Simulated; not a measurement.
**AlAsH₃ (doublet): one geometry, many settings at a displaced geometry (v1)**

Aim: run AlAsH₃ (doublet) at one geometry under a spread of methods and options, and see what each costs and gives.

Method: the settings change from run to run; program: unnamed code, Gaussian basis.

24 further runs of the same task are left out: 3 for a known fault of the program, 9 that didn't finish, 12 set aside as unsound or not needed.

### 1 The geometry

The geometry is a PBE0/def2-TZVP stationary point (not a proven minimum) with its atoms shifted at random (size 0.040 Å). No spin-orbit coupling is included. The filled d shell of As may be among the frozen orbitals whatever the setting's name suggests; the logs give the count.

5 atoms, charge 0, spin multiplicity 2.

Atoms are counted from 1 here; the program's logs count them from 0.

Bond lengths: Al1–As2 2.452 Å, Al1–H3 1.599 Å, Al1–H4 1.594 Å, As2–H5 1.548 Å. Angles: As2–Al1–H3 119.8°, As2–Al1–H4 116.4°, H3–Al1–H4 123.8°, Al1–As2–H5 93.0°.

### 2 HF/STO-3G

Contents of in.yaml:

```yaml
crystal:
  periodic: [false, false, false]
  atoms:
    - {symbol: Al, position_ang: [0.001618, 0.031797, 1.760208]}
    - {symbol: As, position_ang: [0.000785, -0.032566, -0.690561]}
    - {symbol: H, position_ang: [0.048749, 1.438295, 2.518799]}
    - {symbol: H, position_ang: [-0.054028, -1.376116, 2.505367]}
    - {symbol: H, position_ang: [-0.096412, 1.507338, -0.812769]}
basis:
  gaussian: {orbitals: STO-3G}
magnetization: {spin_polarized: false, initial_magnetization: 1}
hamiltonian: {xc: hf}
output: {orbitals: {seedname: orbitals}}
```

Run with:

```console
$ dft run in.yaml --threads 1 --pin off --events-out ev --progress --plain --max-ram 2393MiB
```

The program printed:

```text
Functional definition: HF
  name "HF"
  cite "Fock, Z. Phys. 61, 126 (1930) doi:10.1007/BF01340294"
  parent pbe
  exchange = exact_x
  correlation = 0
307 factors; integrals over basis functions are off by at most 4.9e-5 eV
mean field evaluation 1: about -66667.4236 eV, gradient 1.3e1 eV
mean field evaluation 2: about -66667.4245 eV, gradient 1.3e1 eV
mean field evaluation 4: about -66668.2729 eV, gradient 7.5e-1 eV
mean field evaluation 8: about -66668.2762 eV, gradient 2.7e-5 eV
mean field -66668.27624456 eV, -2450.0139626070 hartree, gradient 2.9e-5 eV, S^2 0.750000; 0 other end points of the search recorded, 0 dependent functions left out
reference -66668.27624456 eV, -2450.0139626070 hartree; 25, 24 occupied and 5, 6 virtual orbitals, 307 factors
Total energy: -66668.27624456 eV, -2450.0139626070 hartree
```

Wall time 1.3 s (1 thread of Intel Xeon at 2.50GHz, shared host).

### 3 CCSD/cc-pVDZ

in.yaml, as its differences from that of step 2:

```diff
@@ -9,5 +9,6 @@
 basis:
-  gaussian: {orbitals: STO-3G}
+  gaussian: {orbitals: cc-pVDZ}
 magnetization: {spin_polarized: false, initial_magnetization: 1}
-hamiltonian: {xc: hf}
-output: {orbitals: {seedname: orbitals}}
+hamiltonian: {xc: {name: PBE}}
+correlation: {method: ccsd, electrons: outside_noble_gas}
+output: {forces: true}
```

Same command.

The program printed (excerpt; [...] marks lines left out):

```text
Functional definition: PBE
  name "PBE"
  cite "Perdew, Burke & Ernzerhof, Phys. Rev. Lett. 77, 3865 (1996) doi:10.1103/PhysRevLett.77.3865"
  parent pbe
[...]
639 factors; integrals over basis functions are off by at most 1.2e-3 eV
[...]
mean field -67472.10535051 eV, -2479.5541373957 hartree, gradient 3.5e-6 eV, S^2 0.750000; 2 other end points of the search recorded, 0 dependent functions left out
[...]
19 core orbitals not correlated: weight in the atoms' cores, before any rotation towards them, 1.000 or more for the frozen orbitals, at most 0.000 for the correlated occupied ones
reference -67424.12483278 eV, -2477.7908858915 hartree; 6, 5 occupied and 35, 36 virtual orbitals, 639 factors
second order -4.52008750 eV of doubles, -0.33855576 eV of singles
cycle   1  -5.47876503 eV  change   -6.2e-1 eV  update   6.0e-2
[...]
cycle  15  -5.71694393 eV  change    3.3e-7 eV  update   1.0e-6
[...]
Total energy: -67429.84177672 eV, -2478.0009797060 hartree
Atom 0 at     0.001618     0.031797     1.760208 Å, force    -0.027891     0.112283     0.118655 eV/Å
Atom 1 at     0.000785    -0.032566    -0.690561 Å, force    -0.010602     0.183644    -0.274379 eV/Å
Atom 2 at     0.048749     1.438295     2.518799 Å, force     0.002909    -0.181660     0.046930 eV/Å
Atom 3 at    -0.054028    -1.376116     2.505367 Å, force     0.017301     0.115739     0.053418 eV/Å
Atom 4 at    -0.096412     1.507338    -0.812769 Å, force     0.018283    -0.230006     0.055375 eV/Å
Dipole moment:    -0.000344     0.054236     0.090790 e Å
```

It took 31 s on 1 thread of Intel Xeon at 2.50GHz, shared host.

From the report: correlation -5.7169 eV; T1 0.026; largest double amplitude 0.04. The orbitals are Kohn-Sham ones, so correlation energy and T1 don't compare with those on Hartree-Fock orbitals.

### 4 BCCD/STO-3G

in.yaml, as its differences from that of step 3:

```diff
@@ -9,6 +9,6 @@
 basis:
-  gaussian: {orbitals: cc-pVDZ}
+  gaussian: {orbitals: STO-3G, fitting: {mean_field: def2-universal-jkfit}}
 magnetization: {spin_polarized: false, initial_magnetization: 1}
 hamiltonian: {xc: {name: PBE}}
-correlation: {method: ccsd, electrons: outside_noble_gas}
-output: {forces: true}
+correlation: {method: bccd, electrons: outside_noble_gas}
+scf: {lower_state_search: off}
```

The command is unchanged.

The program printed (excerpt; [...] marks lines left out):

```text
Functional definition: PBE
  name "PBE"
  cite "Perdew, Burke & Ernzerhof, Phys. Rev. Lett. 77, 3865 (1996) doi:10.1103/PhysRevLett.77.3865"
  parent pbe
[...]
448 factors; integrals over basis functions are off by at most 1.7e-2 eV
[...]
mean field -66702.73840565 eV, -2451.2804236677 hartree, gradient 5.3e-6 eV, S^2 0.750000; 0 other end points of the search recorded, 0 dependent functions left out
19 core orbitals not correlated: weight in the atoms' cores, before any rotation towards them, 0.991 or more for the frozen orbitals, at most 0.001 for the correlated occupied ones
reference -66667.65370329 eV, -2449.9910846370 hartree; 6, 5 occupied and 5, 6 virtual orbitals, 448 factors
second order -1.50129129 eV of doubles, -0.20987726 eV of singles
cycle   1  -2.09872786 eV  change   -4.0e-1 eV  update   6.3e-2
[...]
cycle  10  -2.34066351 eV  change   -3.6e-7 eV  update   9.6e-6
Total energy: -66669.99436679 eV, -2450.0771024344 hartree
Checks for a lower state left out: stability, starts, cluster_reference, orbital_swaps, neighbouring_geometries, increment
```

It took 2.8 s on 1 thread of Intel Xeon at 2.50GHz, shared host.

From the report: correlation -2.3407 eV; largest double amplitude 0.07.

### 5 CCSD(T) on ROHF/6-31G

in.yaml, as its differences from that of step 4:

```diff
@@ -9,6 +9,6 @@
 basis:
-  gaussian: {orbitals: STO-3G, fitting: {mean_field: def2-universal-jkfit}}
+  gaussian: {orbitals: 6-31G, point_charges: [{charge: 0.50, position_ang: [3.118, 0.163, 0.563]}]}
 magnetization: {spin_polarized: false, initial_magnetization: 1}
-hamiltonian: {xc: {name: PBE}}
-correlation: {method: bccd, electrons: outside_noble_gas}
-scf: {lower_state_search: off}
+correlation: {method: ccsd_t, electrons: valence}
+accuracy: high
+output: {forces: true}
```

Launched as before.

The program printed (excerpt; [...] marks lines left out):

```text
Functional definition: HF
  name "HF"
  cite "Fock, Z. Phys. 61, 126 (1930) doi:10.1007/BF01340294"
  parent pbe
[...]
908 factors; integrals over basis functions are off by at most 5.4e-9 eV
[...]
mean field -67414.62726973 eV, -2477.4418568869 hartree, gradient 3.9e-8 eV, S^2 0.750000; 3 other end points of the search recorded, 0 dependent functions left out
[...]
determinant -67414.62726973 eV, -2477.4418568869 hartree, with singles and doubles -67421.28516825 eV, -2477.6865301447 hartree
determinant -67413.53094730 eV, -2477.4015677808 hartree, with singles and doubles -67420.38302669 eV, -2477.6533770540 hartree
14 core orbitals not correlated: weight in the atoms' cores, before any rotation towards them, 1.000 or more for the frozen orbitals, at most 0.000 for the correlated occupied ones
reference -67414.62726973 eV, -2477.4418568869 hartree; 11, 10 occupied and 23, 24 virtual orbitals, 908 factors
second order -6.20508091 eV of doubles, -0.02285000 eV of singles
cycle   1  -6.65689519 eV  change    1.0e-3 eV  update   5.8e-4
[...]
cycle  23  -6.65696550 eV  change  -8.2e-10 eV  update   2.1e-9
perturbative correction -0.08319517 eV, -0.0030573660 hartree
[...]
Total energy: -67421.36743039 eV, -2477.6895532226 hartree
Atom 0 at     0.001618     0.031797     1.760208 Å, force    -0.433106     0.028655     0.487920 eV/Å
Atom 1 at     0.000785    -0.032566    -0.690561 Å, force     0.195644    -0.132250    -0.696546 eV/Å
Atom 2 at     0.048749     1.438295     2.518799 Å, force     0.110611     0.246535     0.194566 eV/Å
Atom 3 at    -0.054028    -1.376116     2.505367 Å, force     0.068620    -0.281290     0.193034 eV/Å
Atom 4 at    -0.096412     1.507338    -0.812769 Å, force    -0.039978     0.142566    -0.062093 eV/Å
Dipole moment:    -0.198903     0.102453     0.151432 e Å
```

Wall time 50 s (1 thread of Intel Xeon at 2.50GHz, shared host).

From the report: correlation -6.7402 eV; T1 0.013; largest double amplitude 0.04.

### 6 CCSD on ROHF/6-31G*

in.yaml, as its differences from that of step 5:

```diff
@@ -9,6 +9,5 @@
 basis:
-  gaussian: {orbitals: 6-31G, point_charges: [{charge: 0.50, position_ang: [3.118, 0.163, 0.563]}]}
+  gaussian: {orbitals: "6-31G*"}
 magnetization: {spin_polarized: false, initial_magnetization: 1}
-correlation: {method: ccsd_t, electrons: valence}
-accuracy: high
-output: {forces: true}
+correlation: {method: ccsd, electrons: outside_noble_gas}
+scf: {omitted_lower_state_checks: [cluster_reference]}
```

Launched as before.

The program printed (excerpt; [...] marks lines left out):

```text
Functional definition: HF
  name "HF"
  cite "Fock, Z. Phys. 61, 126 (1930) doi:10.1007/BF01340294"
  parent pbe
[...]
592 factors; integrals over basis functions are off by at most 1.1e-3 eV
[...]
mean field -67417.22488878 eV, -2477.5373176263 hartree, gradient 3.4e-6 eV, S^2 0.750000; 2 other end points of the search recorded, 0 dependent functions left out
19 core orbitals not correlated: weight in the atoms' cores, before any rotation towards them, 1.000 or more for the frozen orbitals, at most 0.000 for the correlated occupied ones
reference -67417.22488878 eV, -2477.5373176263 hartree; 6, 5 occupied and 35, 36 virtual orbitals, 592 factors
second order -3.62026544 eV of doubles, -0.05460727 eV of singles
cycle   1  -4.30763376 eV  change   -6.3e-1 eV  update   6.8e-2
[...]
cycle  12  -4.57756379 eV  change   -3.0e-6 eV  update   9.1e-6
Total energy: -67421.80245257 eV, -2477.7055399928 hartree
Checks for a lower state left out: cluster_reference
```

Wall time 9.1 s (1 thread of Intel Xeon at 2.50GHz, shared host).

From the report: correlation -4.5776 eV; T1 0.018; largest double amplitude 0.03.

(Continued in part 2 of 2.)
